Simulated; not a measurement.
# ZrP3Os: what a guessed cell relaxes into, part 4 of 4

Aim: relax a trial structure of ZrP3Os and see where it ends.

DFT PBE, scalar-relativistic, plane waves, PAW. The steps go on from the part before.

### Step 6. Variant: xc_grid 4

input.yaml reads:

```yaml
crystal:
  lattice:
    - [4.9156624914, 0.0, 0.0]
    - [0.0, 4.9156624914, 0.0]
    - [0.0, 0.0, 4.9156624914]
  atoms:
    - { symbol: Zr, position: [0.5, 0.5, 0.5] }
    - { symbol: P, position: [0.5, 0.5, 0.0] }
    - { symbol: P, position: [0.0, 0.5, 0.5] }
    - { symbol: P, position: [0.5, 0.0, 0.5] }
    - { symbol: Os, position: [0.0, 0.0, 0.0], spin: 3.18 }
basis:
  ecutwfc: 420
  xc_grid: 4
kpoints:
  mp_grid: { grid: [8, 8, 8] }
hamiltonian:
  xc: pbe
scf:
  occupations: { method: gaussian, width: 0.1 }
output:
  forces: true
  eigenvalues: true
  stress: true
magnetization:
  spin_polarized: true
```

Started as:

```sh
> dft run input.yaml --threads 1 --pin off --max-ram 2560MiB --backend cpu --events-out ev --progress --plain --runs-dir out
```

Output:

```text
Warning: RAYON_NUM_THREADS=1 ignored (pool sized by the plan → 1); use --threads N
Engine: dft, x86_64-unknown-linux-gnu
Pseudopotentials: kind: paw
Pseudopotential: Zr, paw, valence charge 12, recommended cutoff 420 eV (normal), Zr.paw
Pseudopotential: P, paw, valence charge 5, recommended cutoff 420 eV (normal), P.paw
Pseudopotential: Os, paw, valence charge 16, recommended cutoff 420 eV (normal), Os.paw
Functional definition: PBE
  parameter kappa = 0.804
  parameter beta = 0.06672455060314922
  exchange = pbe_x(kappa = kappa, mu = beta*pi^2/3)
  correlation = pbe_c(beta = beta)
Crystal: 5 atoms, lattice volume = 118.781 Å³
Basis set: ecut = 420 eV, 2325 PW (Γ), exchange–correlation on 144×144×144 points (64 copies of the dense FFT grid, shifted against one another)
Bands: 29, of which v1, the nominal top of the filled ones, is band 22 counted from 1 (21 counted from 0)
Symmetry: 48 space group operations
Space group: Pm-3m (ITA 221), of the structure as read, at distance tolerance 4.9e-5 Å
Magnetic group: BNS 221.92 (UNI 1594), of the structure as read, at distance tolerance 4.9e-5 Å
k-points: 35 of 512
Non-local potential: Zr, projectors of the file, l = 0: 3, l = 1: 2, l = 2: 2, l = 3: 2
Non-local potential: P, projectors of the file, l = 0: 2, l = 1: 2, l = 2: 2
Non-local potential: Os, projectors of the file, l = 0: 3, l = 1: 2, l = 2: 2, l = 3: 1
PAW form: soft (Blöchl's): semilocal exchange-correlation on the pseudo side does not see the compensation charge
PAW one-centre angular grid: Zr, 590 points (default); XC on 64 Gauss nodes
PAW one-centre angular grid: P, 110 points (default); XC on 64 Gauss nodes
PAW one-centre angular grid: Os, 590 points (default); XC on 64 Gauss nodes
Initial density: superposition of atomic densities (chi_scale 0.1, normalization cell, long waves kept (reshape's long-wave potential 0.00 eV rms))
Starting moments: Σ|m| = 3.18 μB on 1 of 5 sites
Initial wavefunctions: pseudopotential atomic-orbital guess
Functional: x = pbe(κ = 0.804, μ = 0.2195149727645171), c = pbe(β = 0.06672455060314922)
SCF iter   1: F=—  HF=-17833.266764 eV  |F-HF|=—  |Δ(HF+E_count)|=         —  Δρ=5.23e-2 (↑3.68e-2 ↓5.23e-2)  dr2=3.48e1  dr2_m=2.46e-1  M=3.876 μB ∫|m|=4.746 μB  β_m=0.30  ethr=3.10e-3  ⟨swp⟩=7.5  Hψ=21126  notcnv=0  defer=2
Mixer restart at iter 1: flushing history
automatic band count: the SCF goes on with 34 bands, as 29 were too few: the levels above may hold too much charge
preconditioner: auto → Kerker (q_TF=auto, 2.303 Å⁻¹)  [metal: Δε(μ)=0.019 eV  Ē_g=7.426 eV  σ=0.100 eV  W_gap=0.11  n_scr=26 (ndim 8)  ℏωp=17.7 eV  f_vac=0.000  D(μ)=2.52/eV (n_scr^D=18)]
spin=Collinear: Kerker preconditioning applied to the charge; magnetization (m = ρ↑ − ρ↓) channel mixes plain (no charge-response kernel on spin).
SCF iter   2: F=—  HF=-17830.151994 eV  |F-HF|=—  |Δ(HF+E_count)|=    3.11e0  Δρ=3.51e-2 (↑2.24e-2 ↓3.51e-2)  dr2=1.39e1  dr2_m=1.74e-1  M=3.889 μB ∫|m|=4.826 μB  β_m=0.54  ethr=3.10e-3  ⟨swp⟩=3.1  Hψ=4536  notcnv=0  defer=305
SCF iter   3: F=—  HF=-17827.558952 eV  |F-HF|=—  |Δ(HF+E_count)|=    2.59e0  Δρ=2.00e-2 (↑7.70e-3 ↓2.00e-2)  dr2=9.15e-1  dr2_m=1.12e-1  M=2.998 μB ∫|m|=4.053 μB  β_m=0.57  ethr=3.10e-3  ⟨swp⟩=3.2  Hψ=4720  notcnv=0  defer=289
SCF iter   4: F=—  HF=-17827.977608 eV  |F-HF|=—  |Δ(HF+E_count)|=   4.19e-1  Δρ=1.08e-2 (↑4.73e-3 ↓1.08e-2)  dr2=1.94e-1  dr2_m=4.27e-2  M=2.877 μB ∫|m|=3.975 μB  β_m=0.79  ethr=2.13e-3  ⟨swp⟩=2.1  Hψ=3781  notcnv=0  defer=300
SCF iter   5: F=—  HF=-17828.154603 eV  |F-HF|=—  |Δ(HF+E_count)|=         —  Δρ=4.69e-3 (↑1.39e-3 ↓4.69e-3)  dr2=3.26e-2  dr2_m=7.95e-3  M=2.611 μB ∫|m|=3.734 μB  β_m=0.79  ethr=4.50e-4  ⟨swp⟩=2.6  Hψ=4227  notcnv=0  defer=322
Mixer restart at iter 5: flushing history
SCF iter   6: F=—  HF=-17828.155552 eV  |F-HF|=—  |Δ(HF+E_count)|=   9.49e-4  Δρ=2.35e-3 (↑8.81e-4 ↓2.35e-3)  dr2=4.33e-3  dr2_m=1.94e-3  M=2.594 μB ∫|m|=3.720 μB  β_m=0.89  ethr=7.59e-5  ⟨swp⟩=2.0  Hψ=3379  notcnv=0  defer=318
SCF iter   7: F=—  HF=-17828.157908 eV  |F-HF|=—  |Δ(HF+E_count)|=   2.36e-3  Δρ=1.04e-3 (↑1.95e-4 ↓1.04e-3)  dr2=6.75e-4  dr2_m=3.02e-4  M=2.583 μB ∫|m|=3.719 μB  β_m=0.95  ethr=1.01e-5  ⟨swp⟩=2.1  Hψ=3929  notcnv=0  defer=318
SCF iter   8: F=—  HF=-17828.159016 eV  |F-HF|=—  |Δ(HF+E_count)|=   1.11e-3  Δρ=4.90e-4 (↑9.01e-5 ↓4.90e-4)  dr2=1.94e-4  dr2_m=6.74e-5  M=2.580 μB ∫|m|=3.722 μB  β_m=0.97  ethr=1.57e-6  ⟨swp⟩=2.2  Hψ=4012  notcnv=0  defer=318
SCF iter   9: F=—  HF=-17828.159183 eV  |F-HF|=—  |Δ(HF+E_count)|=   1.67e-4  Δρ=5.06e-4 (↑7.20e-5 ↓5.06e-4)  dr2=6.67e-4  dr2_m=8.14e-5  M=2.569 μB ∫|m|=3.705 μB  β_m=0.99  ethr=4.52e-7  ⟨swp⟩=2.6  Hψ=4176  notcnv=0  defer=315  recentre
SCF iter  10: F=—  HF=-17828.159237 eV  |F-HF|=—  |Δ(HF+E_count)|=   5.36e-5  Δρ=2.52e-4 (↑6.11e-5 ↓2.52e-4)  dr2=3.23e-5  dr2_m=2.18e-5  M=2.571 μB ∫|m|=3.708 μB  β_m=0.99  ethr=4.52e-7  ⟨swp⟩=2.2  Hψ=3416  notcnv=0  defer=316
SCF iter  11: F=—  HF=-17828.159203 eV  |F-HF|=—  |Δ(HF+E_count)|=   3.38e-5  Δρ=7.92e-5 (↑1.13e-5 ↓7.92e-5)  dr2=4.65e-6  dr2_m=1.82e-6  M=2.568 μB ∫|m|=3.705 μB  β_m=1.00  ethr=7.52e-8  ⟨swp⟩=2.5  Hψ=4014  notcnv=0  defer=316
SCF iter  12: F=—  HF=-17828.159208 eV  |F-HF|=—  |Δ(HF+E_count)|=   5.59e-6  Δρ=1.71e-5 (↑3.23e-6 ↓1.71e-5)  dr2=2.48e-7  dr2_m=7.89e-8  M=2.567 μB ∫|m|=3.703 μB  β_m=1.00  ethr=1.08e-8  ⟨swp⟩=2.5  Hψ=4082  notcnv=0  defer=316
SCF iter  13: F=—  HF=-17828.159209 eV  |F-HF|=—  |Δ(HF+E_count)|=   2.14e-7  Δρ=5.86e-6 (↑1.18e-6 ↓5.86e-6)  dr2=1.24e-7  dr2_m=1.07e-8  M=2.567 μB ∫|m|=3.703 μB  β_m=1.00  ethr=5.77e-10  ⟨swp⟩=2.8  Hψ=4188  notcnv=0  defer=316
SCF iter  14: F=—  HF=-17828.159209 eV  |F-HF|=—  |Δ(HF+E_count)|=   7.94e-9  Δρ=2.65e-6 (↑5.32e-7 ↓2.65e-6)  dr2=2.35e-8  dr2_m=2.38e-9  M=2.567 μB ∫|m|=3.703 μB  β_m=0.92  ethr=2.89e-10  ⟨swp⟩=1.7  Hψ=2641  notcnv=0  defer=316
SCF iter  15: F=-17828.159209 eV  HF=-17828.159209 eV  |F-HF|=3.55e-9  |Δ(HF+E_count)|=  3.20e-10  Δρ=9.29e-7 (↑1.50e-7 ↓9.29e-7)  dr2=4.00e-9  dr2_m=1.92e-10  M=2.567 μB ∫|m|=3.703 μB  ethr=5.45e-11  ⟨swp⟩=10.4  Hψ=11892  notcnv=0
SCF 1 converged in 15 iterations: F = -17828.159209 eV  dr2 = 4.00e-9
SCF converged after 15 iterations
Magnetization: 2.5667 μB (22.7834 up, 20.2166 down)
Absolute magnetization: 3.7036 μB (∫|ρ↑−ρ↓|, with the PAW one-centre terms)
Spin contamination: 0.4775 ħ² per cell (⟨S²⟩ above its minimum at these occupations)
Per-site moments (μB) at R_I (Å): [(0.041658435787999853, 1.01385538885125), (-0.10711773231677849, 1.01385538885125), (-0.10711773231677818, 1.01385538885125), (-0.10711773231677833, 1.01385538885125), (2.908152720412963, 1.4338080411984857)]
Free energy (F): -17828.159209 eV
Harris-Foulkes:  -17828.159209 eV  (|F-HF|=3.55e-9)
Internal energy: -17828.122485 eV  (E = F + TS)
E sigma→0 (E₀):  -17828.140847 eV
Entropy (-TS):   -0.036724 eV (-7.345 meV/atom)
Fermi energy:    7.915610 eV
--- Per-component energies (eV) ---
  E_band       = -454.935862
  E_kinetic    = 1101.835667
  E_local      = -2857.385783  (includes V_loc(G=0)·N_el)
  E_nonlocal   = 179.160674
  E_hartree    = 1040.338533
  E_xc         = -604.841043
  E_vxc        = -646.275987  (∫ρ·V_xc dr)
  E_paw        = -13674.135207  (= ΣΔE_a)
  E_vpaw       = -312.949727  (= ΣTr[D̂ρ^β])
  E_aug_tail   = -0.000037  (compensation charges beyond the density's cutoff)
  E_ewald      = -3013.095289
  E_smearing   = -0.036724  (= −TS)
  E_closure    = -0.000000  (closes the sum)
  Σ components = -17828.159209   (vs F -17828.159209, Δ=0.00e0)
--- Forces (eV/Å), atoms counted from 1 ---
  atom   1  Zr    -0.00000000    -0.00000000     0.00000000
  atom   2  P     -0.00000000     0.00000000    -0.00000000
  atom   3  P      0.00000000     0.00000000     0.00000000
  atom   4  P     -0.00000000     0.00000000    -0.00000000
  atom   5  Os    -0.00000000     0.00000000     0.00000000
  max |Σ_I F_I| component: 7.63e-30 eV/Å
--- Stress (GPa, compression-positive) ---
        0.013696       0.000000       0.000000
        0.000000       0.013696       0.000000
        0.000000       0.000000       0.013696
  P = ⅓ Tr σ = 0.0137 GPa (0.137 kbar)
--- Band table (eV; the first three rows and the last of 70) ---
  k-point 0 ↑: bands = ["-78.4834", "-40.0185", "-38.0706", "-38.0706", "-38.0706", "-18.2718", "-18.2718", "-18.2718", "-3.0291", "-1.2638", "-1.2638", "5.3364", "5.3364", "5.3364", "5.8651", "5.8651", "5.8651", "6.1169", "6.1169", "6.7830", "7.9398", "7.9398", "7.9398", "8.7713", "8.7713", "8.7713", "9.0220", "9.0220", "9.0220", "11.7270", "11.7270", "14.7863", "14.7863", "15.6464"]
  k-point 1 ↑: bands = ["-78.4834", "-40.0185", "-38.0707", "-38.0706", "-38.0706", "-18.2756", "-18.2717", "-18.2717", "-2.9536", "-1.2535", "-1.2503", "5.0030", "5.2626", "5.2626", "5.8767", "5.8931", "5.8931", "5.9787", "6.1507", "7.0027", "7.7044", "7.7044", "8.0516", "8.5922", "8.6847", "8.6847", "8.7541", "9.6239", "9.6239", "11.7219", "12.2227", "14.4848", "15.0102", "15.4434"]
  k-point 2 ↑: bands = ["-78.4834", "-40.0183", "-38.0707", "-38.0706", "-38.0706", "-18.2848", "-18.2714", "-18.2714", "-2.7557", "-1.2293", "-1.2281", "4.5570", "5.1319", "5.1319", "5.6982", "5.8820", "5.8820", "5.9054", "6.2161", "6.5005", "7.4168", "7.4168", "8.2667", "8.7120", "8.8075", "8.8075", "8.8183", "10.5662", "10.5662", "11.7092", "12.4754", "14.1104", "14.6147", "14.6147"]
  k-point 34 ↓: bands = ["-77.2018", "-39.9784", "-36.4113", "-36.4113", "-36.4113", "-18.2514", "-18.2514", "-18.2514", "-1.1468", "-1.1468", "-1.1468", "3.5368", "3.9393", "3.9393", "3.9393", "4.9507", "4.9507", "7.2296", "7.9578", "7.9578", "8.2186", "8.2186", "8.2186", "9.3810", "9.3810", "9.3810", "12.0040", "12.0040", "12.0040", "15.2049", "15.2049", "15.2049", "16.2161", "16.2161"]
```

Wall time 36 s (1 thread of Intel Xeon Platinum 8259CL at 2.50GHz (Skylake/Cascade Lake), shared host); peak memory 0.71 GiB.

```
    run     ending  energy change  pressure (GPa)  gap (eV)  abs. moment (μB)  force (eV/Å)  cycles  time
 step 5  converged              0             0.0      0.00              3.70          0.00       -  88 s
variant  converged   0.0 meV/atom             0.0      0.00              3.70          0.00      15  36 s
```

Changing the numerical grids hardly moves the energy: 0.0 meV/atom.

### Step 7. Summary of results

The summary covers parts 1 to 4. Changes of volume or cell count from the first structure of part 1.

| quantity | value |
| --- | --- |
| symmetry at the end (tolerance 0.05 Å) | space group Pm-3m (No. 221) |
| conventional cell | a = 4.916 Å, b = 4.916 Å, c = 4.916 Å, α = 90.00°, β = 90.00°, γ = 90.00° |
| volume | 23.76 Å³/atom |
| energy over the elements, black P | +1.45 eV/atom |
| gap on the mesh | none (metal) |
| total moment | 2.57 μB/cell |

What this shows: The space group Pm-3m (No. 221) is kept, and the volume per atom grows by 33.4 % from the first guess. The formation energy is positive, so the separate elements lie lower. No finished test with a distortion of lower symmetry is shown, so the end may be a saddle point. The runs treat Os without spin-orbit coupling. Other magnetic orders were not searched.
